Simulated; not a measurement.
# Pa: pressure against volume

Aim: scale the cell of Pa up and down at fixed shape and fractional positions, and get the equilibrium volume and bulk modulus with LAPW, PAW and all-electron datasets made for the crystal.

Program: an electronic-structure code. Level of theory: DFT PBE, scalar-relativistic. These are calculated values, not measurements.

### Step 1. The structure to begin with

Symmetry: I4/mmm, No. 139, tetragonal system. Conventional cell: a = 3.940 Å, b = 3.940 Å, c = 3.244 Å, α = 90.00°, β = 90.00°, γ = 90.00°. Around Pa (site symmetry 4/mmm) lie 10 Pa at 3.22 to 3.24 Å.

As a file:

```
Pa
1.0
    -1.97000    1.97000    1.62200
     1.97000   -1.97000    1.62200
     1.97000    1.97000   -1.62200
Pa
1
Direct
  0.00000 0.00000 0.00000
```

The structure is an experimental refinement, used without relaxation.

### Step 2. Volume × 0.9405, LAPW

input.yaml

```yaml
crystal:
  lattice:
    - [-1.9301267339, 1.9301267339, 1.5891703362]
    - [1.9301267339, -1.9301267339, 1.5891703362]
    - [1.9301267339, 1.9301267339, -1.5891703362]
  atoms:
    - { symbol: Pa, position: [0.0, 0.0, 0.0] }
kpoints:
  mp_grid: { grid: [13, 13, 12] }
scf:
  occupations: { method: fermi_dirac, width: 0.05 }
hamiltonian:
  xc: pbe
  pseudopotentials: { kind: all_electron, lapw: { basis_error: 0.0005 } }
output:
  forces: true
  stress: true
  eigenvalues: true
```

Standard output, cut to the lines that bear on the results:

```text
Warning: crystal.symmetry: narrowed to the stabiliser of the k-point mesh — unitary ops 16 → 4; excluded 12 operations that carry a point of the 13×13×12 mesh (shift [0, 0, 0]) off the mesh (the run samples exactly the mesh kpoints.mp_grid names, as under crystal.symmetry.detect: false, [...]
LAPW: plane waves up to 7.799 Å⁻¹, error target 5.0e-4 eV per atom; small_component_spin mean_spin; Pa in spheres of 1.579 Å, 31 of its electrons in bands, Dirac shells []
band count auto-derived: 25 (N_el = 31.0; filled up to band 16; 20 by the electrons, moments and atoms)
[...]
Pseudopotentials: kind: all_electron
Pseudopotential: Pa, LAPW, valence charge 31, Koelling and Harmon's equation, gaussian nucleus
Functional definition: PBE
[...]
Crystal: 1 atoms, lattice volume = 23.681 Å³
Basis set: ecut = 231.71389601088586 eV, 183 PW (Γ), exchange–correlation at level 2
Bands: 25, of which v1, the nominal top of the filled ones, is band 16 counted from 1 (15 counted from 0)
Symmetry: 4 space group operations
k-points: 553 of 2028
[...]
SCF iter   1: F=—  HF=-739900.727971 eV  |F-HF|=—  |Δ(HF+E_count)|=         —  Δρ=4.13e-2  dr2=3.13e-1  ethr=1.01e-3  ⟨swp⟩=2.3  Hψ=84908  notcnv=0
[...]
the basis was enlarged: its passes take 1.8 MiB over the memory plan, 1 of 1 planned eigensolver slots
[...]
SCF iter   9: F=-739898.542966 eV  HF=-739898.542967 eV  |F-HF|=8.00e-8  |Δ(HF+E_count)|=   5.95e-7  Δρ=1.58e-5  dr2=9.27e-8  ethr=4.33e-9  ⟨swp⟩=2.0  Hψ=39331  notcnv=0
[...]
SCF converged after 9 iterations
Free energy (F): -739898.542966 eV
[...]
E sigma→0 (E₀):  -739898.532251 eV
Entropy (-TS):   -0.021431 eV (-21.431 meV/atom)
Fermi energy:    28.391967 eV
[...]
--- Forces (eV/Å), atoms counted from 1 ---
  atom   1  Pa     0.00000000    -0.00000000     0.00000000
[...]
--- Stress (GPa, compression-positive) ---
        5.341338      -0.065107      -0.007781
       -0.065107       5.341338      -0.007781
       -0.007781      -0.007781       3.100287
  P = ⅓ Tr σ = 4.5943 GPa (45.943 kbar)
--- Band table (eV; the first three rows and the last of 553) ---
  k-point 0: bands = ["-262.6492", "-165.3525", "-165.3483", "-165.3157", "-61.5235", "-61.4907", "-61.4851", "-61.4819", "-61.4734", "-13.5130", "12.0742", "12.0779", "12.5908", "23.8631", "27.9388", "27.9422", "28.1874", "28.9877", "30.4079", "30.4090", "31.2226", "31.4234", "31.5138", [...]
[...]
```

It took 39 s on 1 thread, shared host.

In short: pressure 4.59 GPa; no gap.

### Step 3. Volume × 0.9405, PAW

Changes to input.yaml since step 2:

```diff
@@ -13,3 +13,3 @@
   xc: pbe
-  pseudopotentials: { kind: all_electron, lapw: { basis_error: 0.0005 } }
+  pseudopotentials: { kind: paw }
 output:
@@ -18 +18,2 @@
   eigenvalues: true
+  efg: { contact_densities: true }
```

Standard output, cut to the lines that bear on the results:

```text
Warning: crystal.symmetry: narrowed to the stabiliser of the k-point mesh — unitary ops 16 → 4; excluded 12 operations that carry a point of the 13×13×12 mesh (shift [0, 0, 0]) off the mesh (the run samples exactly the mesh kpoints.mp_grid names, as under crystal.symmetry.detect: false, [...]
band count auto-derived: 16 (N_el = 13.0; filled up to band 7; 11 by the electrons, moments and atoms)
Pa: output.efg is read without spin–orbit coupling, which moves field gradients at and beside such atoms by some per cent and up to a factor of two; PAW files take it under magnetization.noncollinear and magnetization.spin_orbit
[...]
Pseudopotentials: kind: paw
Pseudopotential: Pa, paw, valence charge 13, recommended cutoff 420 eV (normal)
[... 1 set-up line as earlier in the session ...]
[...]
Crystal: 1 atoms, lattice volume = 23.681 Å³
Basis set: ecut = 420 eV, 457 PW (Γ), exchange–correlation on 48×48×48 points (8 copies of the dense FFT grid, shifted against one another)
[...]
SCF iter   6: F=-13647.802287 eV  HF=-13647.802287 eV  |F-HF|=4.82e-9  |Δ(HF+E_count)|=   1.57e-8  Δρ=5.74e-6  dr2=6.69e-9  ethr=5.53e-10  ⟨swp⟩=6.5  Hψ=35210  notcnv=0
[...]
SCF converged after 6 iterations
Free energy (F): -13647.802287 eV
[...]
E sigma→0 (E₀):  -13647.791537 eV
Entropy (-TS):   -0.021500 eV (-21.500 meV/atom)
Fermi energy:    21.223500 eV
[...]
--- Forces (eV/Å), atoms counted from 1 ---
  atom   1  Pa     0.00000000    -0.00000000     0.00000000
[...]
--- Stress (GPa, compression-positive) ---
        5.279041      -0.062685      -0.006296
       -0.062685       5.279041      -0.006296
       -0.006304      -0.006304       3.053989
  P = ⅓ Tr σ = 4.5374 GPa (45.374 kbar)
--- PAW observables at the nuclei: V_zz in 10²¹ V/m², potentials from the cell's mean, atoms counted from 1 ---
  atom   1  Pa V_zz =   +22.424920   η = 0.0585   by run symmetry: allowed
            electrostatic potential = -20825.086624 V   contact ρ = 33738337.343212 e/Å³
--- Band table (eV; the first three rows and the last of 553) ---
  k-point 0: bands = ["-20.6811", "4.9073", "4.9110", "5.4258", "16.6977", "20.7707", "20.7742", "21.0239", "21.8169", "23.2336", "23.2347", "24.0600", "24.2501", "24.3392", "24.5453", "24.5483"]
[...]
```

It took 6.4 s on 1 thread, shared host.

Result: pressure 4.54 GPa; no gap; Vzz Pa 22.4 (10²¹ V/m²).

### Step 4. Volume × 0.9405, crystal datasets

Changes to input.yaml since step 3:

```diff
@@ -13,3 +13,3 @@
   xc: pbe
-  pseudopotentials: { kind: paw }
+  pseudopotentials: { kind: all_electron, datasets: crystal }
 output:
```

Standard output, cut to the lines that bear on the results:

```text
Warning: crystal.symmetry: narrowed to the stabiliser of the k-point mesh — unitary ops 16 → 4; excluded 12 operations that carry a point of the 13×13×12 mesh (shift [0, 0, 0]) off the mesh (the run samples exactly the mesh kpoints.mp_grid names, as under crystal.symmetry.detect: false, [...]
band count auto-derived: 18 (N_el = 13.0; filled up to band 7; 11 by the electrons, moments and atoms)
Pa: output.efg is read without spin–orbit coupling, which moves field gradients at and beside such atoms by some per cent and up to a factor of two; PAW files take it under magnetization.noncollinear and magnetization.spin_orbit
[...]
[... 1 set-up line as earlier in the session ...]
Pseudopotential: Pa, paw, valence charge 13, recommended cutoff 300 eV (normal), Koelling and Harmon's equation, gaussian nucleus
[... 1 set-up line as earlier in the session ...]
[...]
Crystal: 1 atoms, lattice volume = 23.681 Å³
Basis set: ecut = 300 eV, 273 PW (Γ), exchange–correlation on 36×36×36 points (8 copies of the dense FFT grid, shifted against one another)
[...]
Past the cutoffs: a stress includes 0.0006 GPa for waves and charges beyond them, in addition to the slope of what the spheres take
In the spheres:  the bands' charges fall short by 6.6e-7 e at most (sound up to 1e-3)
Fermi energy:    28.391895 eV
[...]
  The terms above E_closure are by the made datasets' own strengths, without shells solved beside the bands.
--- Forces (eV/Å), atoms counted from 1 ---
  atom   1  Pa     0.00000000     0.00000000     0.00000000
[...]
--- Stress (GPa, compression-positive) ---
        5.341028      -0.063108      -0.006583
       -0.063108       5.341028      -0.006583
       -0.006583      -0.006583       3.096901
  P = ⅓ Tr σ = 4.5930 GPa (45.930 kbar)
--- PAW observables at the nuclei: V_zz in 10²¹ V/m², potentials from the cell's mean, atoms counted from 1 ---
  atom   1  Pa V_zz =   +21.829058   η = 0.0627   by run symmetry: allowed
            electrostatic potential = -20825.314395 V   contact ρ = 33707488.065416 e/Å³
--- Band table (eV; the first three rows and the last of 553) ---
  k-point 0: bands = ["-13.5131", "12.0743", "12.0778", "12.5906", "23.8630", "27.9387", "27.9420", "28.1874", "28.9877", "30.4078", "30.4089", "31.2225", "31.4233", "31.5137", "31.7077", "31.7107"]
[...]
```

Wall time 25 s (1 thread, shared host).

This run gives: pressure 4.59 GPa; no gap; Vzz Pa 21.8 (10²¹ V/m²).

### Step 5. Volume × 0.98, LAPW

input.yaml

```yaml
crystal:
  lattice:
    - [-1.9567781251, 1.9567781251, 1.611113766]
    - [1.9567781251, -1.9567781251, 1.611113766]
    - [1.9567781251, 1.9567781251, -1.611113766]
  atoms:
    - { symbol: Pa, position: [0.0, 0.0, 0.0] }
kpoints:
  mp_grid: { grid: [13, 13, 12] }
scf:
  occupations: { method: fermi_dirac, width: 0.05 }
hamiltonian:
  xc: pbe
  pseudopotentials: { kind: all_electron, lapw: { basis_error: 0.0005 } }
output:
  forces: true
  stress: true
  eigenvalues: true
```

Standard output, cut to the lines that bear on the results:

```text
Warning: crystal.symmetry: narrowed to the stabiliser of the k-point mesh — unitary ops 16 → 4; excluded 12 operations that carry a point of the 13×13×12 mesh (shift [0, 0, 0]) off the mesh (the run samples exactly the mesh kpoints.mp_grid names, as under crystal.symmetry.detect: false, [...]
LAPW: plane waves up to 7.674 Å⁻¹, error target 5.0e-4 eV per atom; small_component_spin mean_spin; Pa in spheres of 1.601 Å, 31 of its electrons in bands, Dirac shells []
band count auto-derived: 25 (N_el = 31.0; filled up to band 16; 20 by the electrons, moments and atoms)
[...]
[... 3 set-up lines as earlier in the session ...]
[...]
Crystal: 1 atoms, lattice volume = 24.676 Å³
Basis set: ecut = 224.39110894527826 eV, 183 PW (Γ), exchange–correlation at level 2
Bands: 25, of which v1, the nominal top of the filled ones, is band 16 counted from 1 (15 counted from 0)
[... 1 set-up line as earlier in the session ...]
k-points: 553 of 2028
[...]
SCF iter   1: F=—  HF=-739900.777038 eV  |F-HF|=—  |Δ(HF+E_count)|=         —  Δρ=3.97e-2  dr2=3.12e-1  ethr=1.00e-3  ⟨swp⟩=2.2  Hψ=84793  notcnv=0
[...]
the basis was enlarged: its passes take 1.8 MiB over the memory plan, 1 of 1 planned eigensolver slots
[...]
SCF iter  10: F=-739898.557923 eV  HF=-739898.557923 eV  |F-HF|=7.68e-9  |Δ(HF+E_count)|=   1.32e-7  Δρ=6.63e-6  dr2=1.23e-8  ethr=6.35e-10  ⟨swp⟩=2.0  Hψ=39365  notcnv=0
[...]
SCF converged after 10 iterations
Free energy (F): -739898.557923 eV
[...]
E sigma→0 (E₀):  -739898.547021 eV
Entropy (-TS):   -0.021802 eV (-21.802 meV/atom)
Fermi energy:    27.194503 eV
[...]
--- Forces (eV/Å), atoms counted from 1 ---
  atom   1  Pa    -0.00000000    -0.00000000     0.00000000
[...]
--- Stress (GPa, compression-positive) ---
        1.081685      -0.157194      -0.015770
       -0.157194       1.081685      -0.015770
       -0.015770      -0.015770      -1.073516
  P = ⅓ Tr σ = 0.3633 GPa (3.633 kbar)
--- Band table (eV; the first three rows and the last of 553) ---
[... band rows left out ...]
[...]
```

It took 41 s on 1 thread, shared host.

In short: pressure 0.36 GPa; no gap.

### Step 6. Volume × 0.98, PAW

Changes to input.yaml since step 5:

```diff
@@ -13,3 +13,3 @@
   xc: pbe
-  pseudopotentials: { kind: all_electron, lapw: { basis_error: 0.0005 } }
+  pseudopotentials: { kind: paw }
 output:
@@ -18 +18,2 @@
   eigenvalues: true
+  efg: { contact_densities: true }
```

Standard output, cut to the lines that bear on the results:

```text
Warning: crystal.symmetry: narrowed to the stabiliser of the k-point mesh — unitary ops 16 → 4; excluded 12 operations that carry a point of the 13×13×12 mesh (shift [0, 0, 0]) off the mesh (the run samples exactly the mesh kpoints.mp_grid names, as under crystal.symmetry.detect: false, [...]
band count auto-derived: 16 (N_el = 13.0; filled up to band 7; 11 by the electrons, moments and atoms)
Pa: output.efg is read without spin–orbit coupling, which moves field gradients at and beside such atoms by some per cent and up to a factor of two; PAW files take it under magnetization.noncollinear and magnetization.spin_orbit
[...]
[... 3 set-up lines as earlier in the session ...]
[...]
Crystal: 1 atoms, lattice volume = 24.676 Å³
Basis set: ecut = 420 eV, 513 PW (Γ), exchange–correlation on 48×48×48 points (8 copies of the dense FFT grid, shifted against one another)
[...]
SCF iter   6: F=-13647.816910 eV  HF=-13647.816910 eV  |F-HF|=2.19e-9  |Δ(HF+E_count)|=   2.14e-8  Δρ=3.76e-6  dr2=3.00e-9  ethr=4.11e-10  ⟨swp⟩=5.6  Hψ=34759  notcnv=0
[...]
SCF converged after 6 iterations
Free energy (F): -13647.816910 eV
[...]
E sigma→0 (E₀):  -13647.805964 eV
Entropy (-TS):   -0.021892 eV (-21.892 meV/atom)
Fermi energy:    20.313667 eV
[...]
--- Forces (eV/Å), atoms counted from 1 ---
  atom   1  Pa     0.00000000    -0.00000000     0.00000000
[...]
--- Stress (GPa, compression-positive) ---
        1.022378      -0.154512      -0.015414
       -0.154512       1.022378      -0.015414
       -0.015421      -0.015421      -1.109474
  P = ⅓ Tr σ = 0.3118 GPa (3.118 kbar)
--- PAW observables at the nuclei: V_zz in 10²¹ V/m², potentials from the cell's mean, atoms counted from 1 ---
  atom   1  Pa V_zz =   +20.912137   η = 0.1173   by run symmetry: allowed
            electrostatic potential = -20823.730520 V   contact ρ = 33738347.736716 e/Å³
--- Band table (eV; the first three rows and the last of 553) ---
  k-point 0: bands = ["-21.5836", "3.7937", "3.7999", "4.2734", "15.7115", "19.9298", "19.9355", "20.1610", "20.9031", "22.1959", "22.1974", "23.0944", "23.1549", "23.2293", "23.5334", "23.5394"]
[...]
```

Run time: 6.7 s. Hardware: 1 thread, shared host.

Read from it: pressure 0.31 GPa; no gap; Vzz Pa 20.9 (10²¹ V/m²).

### Step 7. Volume × 1.02, LAPW

input.yaml

```yaml
crystal:
  lattice:
    - [-1.9830467378, 1.9830467378, 1.6327420349]
    - [1.9830467378, -1.9830467378, 1.6327420349]
    - [1.9830467378, 1.9830467378, -1.6327420349]
  atoms:
    - { symbol: Pa, position: [0.0, 0.0, 0.0] }
kpoints:
  mp_grid: { grid: [13, 13, 12] }
scf:
  occupations: { method: fermi_dirac, width: 0.05 }
hamiltonian:
  xc: pbe
  pseudopotentials: { kind: all_electron, lapw: { basis_error: 0.0005 } }
output:
  forces: true
  stress: true
  eigenvalues: true
```

Standard output, cut to the lines that bear on the results:

```text
Warning: crystal.symmetry: narrowed to the stabiliser of the k-point mesh — unitary ops 16 → 4; excluded 12 operations that carry a point of the 13×13×12 mesh (shift [0, 0, 0]) off the mesh (the run samples exactly the mesh kpoints.mp_grid names, as under crystal.symmetry.detect: false, [...]
LAPW: plane waves up to 7.555 Å⁻¹, error target 5.0e-4 eV per atom; small_component_spin mean_spin; Pa in spheres of 1.623 Å, 31 of its electrons in bands, Dirac shells []
band count auto-derived: 25 (N_el = 31.0; filled up to band 16; 20 by the electrons, moments and atoms)
[...]
[... 3 set-up lines as earlier in the session ...]
[...]
Crystal: 1 atoms, lattice volume = 25.683 Å³
Basis set: ecut = 217.4704167951111 eV, 183 PW (Γ), exchange–correlation at level 2
Bands: 25, of which v1, the nominal top of the filled ones, is band 16 counted from 1 (15 counted from 0)
[... 1 set-up line as earlier in the session ...]
k-points: 553 of 2028
[...]
SCF iter   1: F=—  HF=-739900.798766 eV  |F-HF|=—  |Δ(HF+E_count)|=         —  Δρ=3.83e-2  dr2=3.10e-1  ethr=9.98e-4  ⟨swp⟩=2.2  Hψ=84594  notcnv=0
[...]
the basis was enlarged: its passes take 1.9 MiB over the memory plan, 1 of 1 planned eigensolver slots
[...]
SCF iter  10: F=-739898.548734 eV  HF=-739898.548734 eV  |F-HF|=3.25e-8  |Δ(HF+E_count)|=   1.87e-7  Δρ=6.88e-6  dr2=1.61e-8  ethr=1.01e-9  ⟨swp⟩=2.0  Hψ=39397  notcnv=0
[...]
SCF converged after 10 iterations
Free energy (F): -739898.548734 eV
[...]
E sigma→0 (E₀):  -739898.537831 eV
Entropy (-TS):   -0.021807 eV (-21.807 meV/atom)
Fermi energy:    26.069954 eV
[...]
--- Forces (eV/Å), atoms counted from 1 ---
  atom   1  Pa    -0.00000000    -0.00000000     0.00000000
[...]
--- Stress (GPa, compression-positive) ---
       -2.469333      -0.210964      -0.029074
       -0.210964      -2.469333      -0.029074
       -0.029074      -0.029074      -4.582413
  P = ⅓ Tr σ = -3.1737 GPa (-31.737 kbar)
--- Band table (eV; the first three rows and the last of 553) ---
[... band rows left out ...]
[...]
```

Run time: 40 s. Hardware: 1 thread, shared host.

In short: pressure -3.17 GPa; no gap.

### Step 8. Volume × 1.02, PAW

Changes to input.yaml since step 7:

```diff
@@ -13,3 +13,3 @@
   xc: pbe
-  pseudopotentials: { kind: all_electron, lapw: { basis_error: 0.0005 } }
+  pseudopotentials: { kind: paw }
 output:
@@ -18 +18,2 @@
   eigenvalues: true
+  efg: { contact_densities: true }
```

Standard output, cut to the lines that bear on the results:

```text
Warning: crystal.symmetry: narrowed to the stabiliser of the k-point mesh — unitary ops 16 → 4; excluded 12 operations that carry a point of the 13×13×12 mesh (shift [0, 0, 0]) off the mesh (the run samples exactly the mesh kpoints.mp_grid names, as under crystal.symmetry.detect: false, [...]
band count auto-derived: 16 (N_el = 13.0; filled up to band 7; 11 by the electrons, moments and atoms)
Pa: output.efg is read without spin–orbit coupling, which moves field gradients at and beside such atoms by some per cent and up to a factor of two; PAW files take it under magnetization.noncollinear and magnetization.spin_orbit
[...]
[... 3 set-up lines as earlier in the session ...]
[...]
Crystal: 1 atoms, lattice volume = 25.683 Å³
Basis set: ecut = 420 eV, 529 PW (Γ), exchange–correlation on 48×48×48 points (8 copies of the dense FFT grid, shifted against one another)
[...]
SCF iter   6: F=-13647.807422 eV  HF=-13647.807422 eV  |F-HF|=4.46e-10  |Δ(HF+E_count)|=   9.81e-9  Δρ=3.40e-6  dr2=1.88e-9  ethr=6.92e-10  ⟨swp⟩=5.8  Hψ=34544  notcnv=0
[...]
SCF converged after 6 iterations
Free energy (F): -13647.807422 eV
[...]
E sigma→0 (E₀):  -13647.796462 eV
Entropy (-TS):   -0.021920 eV (-21.920 meV/atom)
Fermi energy:    19.457773 eV
[...]
--- Forces (eV/Å), atoms counted from 1 ---
  atom   1  Pa    -0.00000000    -0.00000000     0.00000000
[...]
--- Stress (GPa, compression-positive) ---
       -2.523124      -0.208116      -0.028344
       -0.208116      -2.523124      -0.028344
       -0.028347      -0.028347      -4.610129
  P = ⅓ Tr σ = -3.2188 GPa (-32.188 kbar)
--- PAW observables at the nuclei: V_zz in 10²¹ V/m², potentials from the cell's mean, atoms counted from 1 ---
  atom   1  Pa V_zz =   +19.453155   η = 0.1637   by run symmetry: allowed
            electrostatic potential = -20822.463286 V   contact ρ = 33738352.844661 e/Å³
--- Band table (eV; the first three rows and the last of 553) ---
  k-point 0: bands = ["-22.4429", "2.7510", "2.7588", "3.1969", "14.8038", "19.1346", "19.1417", "19.3509", "20.0402", "21.2221", "21.2238", "22.1287", "22.1868", "22.1899", "22.5841", "22.5919"]
[...]
```

Wall time 6.8 s (1 thread, shared host).

In short: pressure -3.22 GPa; no gap; Vzz Pa 19.5 (10²¹ V/m²).

### Step 9. Volume × 1.06, LAPW

input.yaml

```yaml
crystal:
  lattice:
    - [-2.0086372602, 2.0086372602, 1.653811998]
    - [2.0086372602, -2.0086372602, 1.653811998]
    - [2.0086372602, 2.0086372602, -1.653811998]
  atoms:
    - { symbol: Pa, position: [0.0, 0.0, 0.0] }
kpoints:
  mp_grid: { grid: [13, 13, 12] }
scf:
  occupations: { method: fermi_dirac, width: 0.05 }
hamiltonian:
  xc: pbe
  pseudopotentials: { kind: all_electron, lapw: { basis_error: 0.0005 } }
output:
  forces: true
  stress: true
  eigenvalues: true
```

Standard output, cut to the lines that bear on the results:

```text
Warning: crystal.symmetry: narrowed to the stabiliser of the k-point mesh — unitary ops 16 → 4; excluded 12 operations that carry a point of the 13×13×12 mesh (shift [0, 0, 0]) off the mesh (the run samples exactly the mesh kpoints.mp_grid names, as under crystal.symmetry.detect: false, [...]
LAPW: plane waves up to 7.442 Å⁻¹, error target 5.0e-4 eV per atom; small_component_spin mean_spin; Pa in spheres of 1.643 Å, 31 of its electrons in bands, Dirac shells []
band count auto-derived: 25 (N_el = 31.0; filled up to band 16; 20 by the electrons, moments and atoms)
[...]
[... 3 set-up lines as earlier in the session ...]
[...]
Crystal: 1 atoms, lattice volume = 26.690 Å³
Basis set: ecut = 211.0229525923406 eV, 183 PW (Γ), exchange–correlation at level 2
Bands: 25, of which v1, the nominal top of the filled ones, is band 16 counted from 1 (15 counted from 0)
[... 1 set-up line as earlier in the session ...]
k-points: 553 of 2028
[...]
SCF iter   1: F=—  HF=-739900.796580 eV  |F-HF|=—  |Δ(HF+E_count)|=         —  Δρ=3.69e-2  dr2=3.08e-1  ethr=9.92e-4  ⟨swp⟩=2.2  Hψ=84499  notcnv=0
[...]
the basis was enlarged: its passes take 2.2 MiB over the memory plan, 1 of 1 planned eigensolver slots
[...]
SCF iter  11: F=-739898.519287 eV  HF=-739898.519287 eV  |F-HF|=1.98e-9  |Δ(HF+E_count)|=   4.68e-8  Δρ=3.34e-6  dr2=3.27e-9  ethr=7.08e-11  ⟨swp⟩=2.0  Hψ=39413  notcnv=0
[...]
SCF converged after 11 iterations
Free energy (F): -739898.519287 eV
[...]
E sigma→0 (E₀):  -739898.508411 eV
Entropy (-TS):   -0.021754 eV (-21.754 meV/atom)
Fermi energy:    25.025874 eV
[...]
--- Forces (eV/Å), atoms counted from 1 ---
  atom   1  Pa    -0.00000000    -0.00000000     0.00000000
[...]
--- Stress (GPa, compression-positive) ---
       -5.397240      -0.220648      -0.049394
       -0.220648      -5.397240      -0.049394
       -0.049394      -0.049394      -7.508928
  P = ⅓ Tr σ = -6.1011 GPa (-61.011 kbar)
--- Band table (eV; the first three rows and the last of 553) ---
[... band rows left out ...]
[...]
```

Run time: 43 s. Hardware: 1 thread, shared host.

Result: pressure -6.10 GPa; no gap.

(Continued in part 2 of 2.)
